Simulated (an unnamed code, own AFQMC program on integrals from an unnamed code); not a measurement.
# GeH4 (singlet): AFQMC on the coupled-cluster ladder at scale of all distances = 1.119, cc-pVDZ, part 2 of 2

unnamed code, Gaussian basis, and an in-house AFQMC program on its integrals; all values are calculated; cc-pVDZ, frozen cores. The steps go on from the part before.

## (9) CCSDT(Q) on RHF

Contents of in.yaml:

```yaml
crystal:
  periodic: [false, false, false]
  atoms:
    - {symbol: Ge, position_ang: [0.000000, 0.000000, 0.000000]}
    - {symbol: H, position_ang: [0.989558, 0.992775, 0.991487]}
    - {symbol: H, position_ang: [-0.993544, -0.989219, 0.991055]}
    - {symbol: H, position_ang: [-0.989000, 0.989770, -0.995042]}
    - {symbol: H, position_ang: [0.992986, -0.993326, -0.987500]}
basis:
  gaussian: {orbitals: cc-pVDZ}
magnetization: {spin_polarized: false}
correlation: {method: ccsdt_q, electrons: outside_noble_gas}
```

Started as:

```sh
$ dft run in.yaml --threads 1 --pin off --events-out ev --progress --plain --max-ram 1382MiB
```

What it wrote, shortened:

```text
Functional definition: HF
  name "HF"
  cite "Fock, Z. Phys. 61, 126 (1930) doi:10.1007/BF01340294"
  parent pbe
[...]
924 factors; integrals over basis functions are off by at most 1.4e-7 eV
[...]
mean field -56534.57321116 eV, -2077.6072450002 hartree, gradient 7.7e-7 eV, S^2 0.000000; 0 other end points of the search recorded, 0 dependent functions left out
14 core orbitals not correlated: weight in the atoms' cores, before any rotation towards them, 1.000 or more for the frozen orbitals, at most 0.000 for the correlated occupied ones
reference -56534.57321116 eV, -2077.6072450002 hartree; 4, 4 occupied and 29, 29 virtual orbitals, 924 factors
second order -3.12215775 eV of doubles, -0.00000000 eV of singles
cycle   1  -3.74606615 eV  change   -6.2e-1 eV  update   6.8e-2
[...]
cycle  11  -4.11881963 eV  change   -4.4e-7 eV  update   4.9e-7
perturbative correction -0.00261169 eV, -0.0000959779 hartree
Total energy: -56538.69464248 eV, -2077.7587048074 hartree
```

Run time: 2.1 s. Hardware: 1 thread of Arm Neoverse V1, shared host.

From the report: correlation -4.1214 eV; T1 0.011; largest double amplitude 0.05.

## (10) Phaseless AFQMC, CISD trial on RHF

It reads the integrals that the CCSD(T) run on this determinant wrote.

Started as:

```sh
$ afqmc ham --method phaseless --trial cisd --walkers 90 --populations 1 --least-time 40 --time-step 0.005 --steps-per-block 50 --equilibration-blocks 28 --max-blocks 300 --target-error 0.00034 --factor-cut 1e-05 --seed 6418 --release-times 0.24,0.51,0.99,1.62,2.4 --release-step 0.03 --release-every 4 --taylor-order 6
```

What it wrote:

```text
orbitals 33  electrons 4 4  factors 259 of 497
reference energy -2077.60724168 Eh
CCSD correlation -0.14753163 Eh in 9 cycles, weight of the determinant in the CISD state 0.9059
energy of the start -2077.754773 Eh
 block  time / (1/Eh)  mean weight  energy / Eh
     1     0.250  0.9991  -2077.753212
     2     0.500  1.0008  -2077.753912
     3     0.750  1.0006  -2077.755064
     4     1.000  1.0006  -2077.755093
     5     1.250  1.0001  -2077.755864
     6     1.500  0.9995  -2077.757281
     7     1.750  1.0009  -2077.756806
     8     2.000  1.0006  -2077.757982
     9     2.250  1.0005  -2077.757681
    10     2.500  1.0009  -2077.757529
    13     3.250  0.9999  -2077.757906
    17     4.250  0.9989  -2077.757119
    21     5.250  1.0007  -2077.757839
    25     6.250  0.9990  -2077.757336
    29     7.250  0.9997  -2077.756350
    33     8.250  1.0013  -2077.759941
    37     9.250  1.0000  -2077.758213
    41    10.250  1.0003  -2077.757144
    45    11.250  1.0001  -2077.758444
    49    12.250  0.9992  -2077.758748
    53    13.250  1.0023  -2077.758482
    57    14.250  0.9991  -2077.758643
    61    15.250  0.9994  -2077.758089
    65    16.250  1.0010  -2077.755974
    69    17.250  0.9997  -2077.756689
    73    18.250  0.9994  -2077.758826
    77    19.250  1.0013  -2077.756324
    81    20.250  1.0002  -2077.757888
    85    21.250  1.0011  -2077.758665
    89    22.250  0.9993  -2077.759220
    93    23.250  0.9996  -2077.759688
    97    24.250  0.9983  -2077.759110
   101    25.250  0.9990  -2077.762009
   105    26.250  1.0004  -2077.758744
   109    27.250  0.9989  -2077.760571
   113    28.250  0.9994  -2077.761042
   117    29.250  0.9997  -2077.760598
   121    30.250  0.9998  -2077.758023
   125    31.250  0.9987  -2077.761246
   129    32.250  1.0002  -2077.758748
   133    33.250  0.9991  -2077.759940
   137    34.250  0.9983  -2077.758571
   141    35.250  0.9999  -2077.757870
   145    36.250  0.9986  -2077.756713
   149    37.250  1.0007  -2077.755692
   153    38.250  1.0004  -2077.756279
   157    39.250  1.0014  -2077.756298
   161    40.250  1.0006  -2077.760019
   165    41.250  0.9998  -2077.758038
   169    42.250  1.0012  -2077.760287
   173    43.250  0.9995  -2077.759539
   177    44.250  1.0007  -2077.757598
   181    45.250  0.9998  -2077.759925
   185    46.250  1.0003  -2077.759793
blocks merged  error / Eh  count
     1  0.000121  160
     2  0.000155  80
     4  0.000198  40
     8  0.000254  20
    16  0.000300  10
released: time / (1/Eh)  energy / Eh  error  mean overlap
  0.24  -2077.758525  0.000320  1.0121
  0.51  -2077.758738  0.000326  1.0082
  0.99  -2077.758601  0.000214  1.0076
  1.62  -2077.758750  0.000201  1.0121
  2.40  -2077.758599  0.000190  1.0171
energy -2077.758560 +/- 0.000254 Eh
```

Energy -56538.6907 ± 0.0069 eV. The run doesn't count as converged. Caveats: constraint bias not in the error; error not settled.

## (11) Phaseless AFQMC, single-determinant trial on RHF

It reads the integrals that the CCSD(T) run on this determinant wrote.

Started as:

```sh
$ afqmc ham --method phaseless --trial hf --walkers 180 --populations 1 --least-time 40 --time-step 0.005 --steps-per-block 20 --equilibration-blocks 112 --max-blocks 600 --target-error 0.00102 --factor-cut 1e-05 --seed 2334 --taylor-order 6
```

What it wrote:

```text
orbitals 33  electrons 4 4  factors 259 of 497
reference energy -2077.60724168 Eh
CCSD correlation -0.14753163 Eh in 9 cycles, weight of the determinant in the CISD state 0.9059
energy of the start -2077.607242 Eh
 block  time / (1/Eh)  mean weight  energy / Eh
     1     0.100  1.0005  -2077.631515
     2     0.200  1.0011  -2077.652191
     3     0.300  0.9998  -2077.666876
     4     0.400  1.0024  -2077.680539
     5     0.500  1.0012  -2077.690592
     6     0.600  1.0009  -2077.699711
     7     0.700  0.9996  -2077.708364
     8     0.800  1.0009  -2077.715992
     9     0.900  1.0010  -2077.719268
    10     1.000  1.0010  -2077.723538
    18     1.800  0.9992  -2077.749362
    35     3.500  0.9993  -2077.757498
    52     5.200  0.9993  -2077.756535
    69     6.900  0.9997  -2077.748712
    86     8.600  1.0004  -2077.766774
   103    10.300  1.0002  -2077.758290
   120    12.000  1.0006  -2077.752228
   137    13.700  1.0014  -2077.752048
   154    15.400  1.0001  -2077.753097
   171    17.100  1.0004  -2077.766845
   188    18.800  0.9997  -2077.750491
   205    20.500  0.9992  -2077.759687
   222    22.200  0.9993  -2077.779872
   239    23.900  0.9999  -2077.763356
   256    25.600  0.9998  -2077.753986
   273    27.300  0.9996  -2077.761253
   290    29.000  1.0001  -2077.755191
   307    30.700  1.0002  -2077.770027
   324    32.400  0.9998  -2077.764495
   341    34.100  1.0002  -2077.760793
   358    35.800  1.0006  -2077.759671
   375    37.500  1.0002  -2077.752361
   392    39.200  0.9998  -2077.761773
   409    40.900  0.9989  -2077.781159
   426    42.600  1.0003  -2077.743959
   443    44.300  0.9998  -2077.755772
   460    46.000  1.0005  -2077.746919
   477    47.700  0.9986  -2077.774196
   494    49.400  0.9998  -2077.767819
   511    51.100  1.0009  -2077.754417
   528    52.800  1.0003  -2077.759653
   545    54.500  1.0008  -2077.756671
   562    56.200  0.9990  -2077.757085
   579    57.900  0.9992  -2077.767225
   596    59.600  1.0008  -2077.761409
   613    61.300  0.9996  -2077.754609
   630    63.000  1.0000  -2077.761527
   647    64.700  0.9991  -2077.756410
   664    66.400  1.0004  -2077.752745
   681    68.100  1.0004  -2077.759819
   698    69.800  1.0008  -2077.767739
blocks merged  error / Eh  count
     1  0.000370  600
     2  0.000498  300
     4  0.000652  150
     8  0.000853  75
    16  0.001004  37
    32  0.001149  18
    64  0.000918  9
energy -2077.758544 +/- 0.001149 Eh
```

Energy -56538.6903 ± 0.0313 eV. Caveats: constraint bias not in the error.

## (12) Free-projection AFQMC, CISD trial on RHF

It reads the integrals that the CCSD(T) run on this determinant wrote.

Started as:

```sh
$ afqmc ham --method free --trial cisd --walkers 90 --time-step 0.03 --max-blocks 80 --target-error 0.00034 --factor-cut 1e-05 --seed 8099 --times 0,0.3,0.6,1.2,1.8,2.4,3.6,4.8,6 --taylor-order 8
```

What it wrote:

```text
orbitals 33  electrons 4 4  factors 259 of 497
reference energy -2077.60724168 Eh
CCSD correlation -0.14753163 Eh in 9 cycles, weight of the determinant in the CISD state 0.9059
repeat  energy at the last time / Eh  error
    10  -2077.759080  0.000498
    20  -2077.758692  0.000428
    30  -2077.758579  0.000424
    40  -2077.758565  0.000376
    50  -2077.758633  0.000321
time / (1/Eh)  energy / Eh  error  mean overlap
  0.00  -2077.754840  0.000117  1.1035
  0.30  -2077.756627  0.000129  1.0927
  0.60  -2077.757507  0.000135  1.0991
  1.20  -2077.758217  0.000128  1.0896
  1.80  -2077.758559  0.000141  1.0871
  2.40  -2077.758700  0.000173  1.0819
  3.60  -2077.758954  0.000200  1.0660
  4.80  -2077.758568  0.000221  1.0651
  6.00  -2077.758683  0.000322  1.0518
energy -2077.758683 +/- 0.000322 Eh
```

Hardware: 1 thread of Arm Neoverse V1, shared host.

Energy -56538.6940 ± 0.0088 eV. Caveats: remainder of the start not in the error.

## (13) UHF

in.yaml: that of step 9 with these lines changed.

```diff
@@ -10,3 +10,4 @@
   gaussian: {orbitals: cc-pVDZ}
-magnetization: {spin_polarized: false}
-correlation: {method: ccsdt_q, electrons: outside_noble_gas}
+magnetization: {spin_polarized: true, initial_magnetization: 0}
+hamiltonian: {xc: hf}
+output: {orbitals: {seedname: orbitals}}
```

Started as:

```sh
$ dft run in.yaml --threads 1 --pin off --events-out ev --progress --plain --max-ram 1382MiB
```

What it wrote:

```text
Functional definition: HF
  name "HF"
  cite "Fock, Z. Phys. 61, 126 (1930) doi:10.1007/BF01340294"
  parent pbe
  exchange = exact_x
  correlation = 0
497 factors; integrals over basis functions are off by at most 1.2e-3 eV
mean field evaluation 1: about -56534.1409 eV, gradient 6.1e0 eV
mean field evaluation 2: about -56534.1432 eV, gradient 6.1e0 eV
mean field evaluation 4: about -56534.5725 eV, gradient 4.2e-1 eV
mean field evaluation 8: about -56534.5731 eV, gradient 1.2e-5 eV
mean field -56534.57312073 eV, -2077.6072416769 hartree, gradient 1.2e-5 eV, S^2 0.000000; 0 other end points of the search recorded, 0 dependent functions left out
reference -56534.57312073 eV, -2077.6072416769 hartree; 18, 18 occupied and 29, 29 virtual orbitals, 497 factors
Total energy: -56534.57312073 eV, -2077.6072416769 hartree
```

It took 0.45 s on 1 thread of Arm Neoverse V1, shared host.

From the report: ⟨S²⟩ of the determinant 0.000 (pure singlet: 0.00).

## (14) All levels side by side

On the RHF determinant, counted from CCSDT(Q) (a yardstick, not exact):

| level | energy (eV) | from CCSDT(Q) (meV) | statistical error (meV) |
| --- | --- | --- | --- |
| HF | -56534.5731 | +4121.5 |  |
| MP2 | -56537.6952 | +999.4 |  |
| CCSD | -56538.5877 | +107.0 |  |
| CCSD(T) | -56538.6702 | +24.4 |  |
| CCSDT(Q) | -56538.6946 | 0.0 |  |
| Phaseless AFQMC, single-determinant trial, step 0.005, 180 walkers | -56538.6903 | +4.4 | 31.3 |
| Free-projection AFQMC, CISD trial, step 0.03, 90 walkers | -56538.6940 | +0.6 | 8.8 |

The functionals' totals stand on their own zeros and serve differences with other points: PBE -56572.344 eV; r2SCAN -56580.736 eV; PBE0 -56573.912 eV; B3LYP -56582.679 eV; wB97M-V -56577.378 eV; B2PLYP -56569.484 eV.

## (15) Results

What follows sums up all 2 parts.

| quantity | value |
| --- | --- |
| CCSD(T) on RHF from CCSDT(Q) | +24.4 meV |
| Phaseless AFQMC, single-determinant trial on RHF from CCSDT(Q) | +4.4 ± 31.3 meV |
| Free-projection AFQMC, CISD trial on RHF from CCSDT(Q) | +0.6 ± 8.8 meV |

Free projection has no constraint; at the last time it gives +0.6 ± 8.8 meV. Error bars are statistical and leave out the constraint, the time step and what remains of the start.
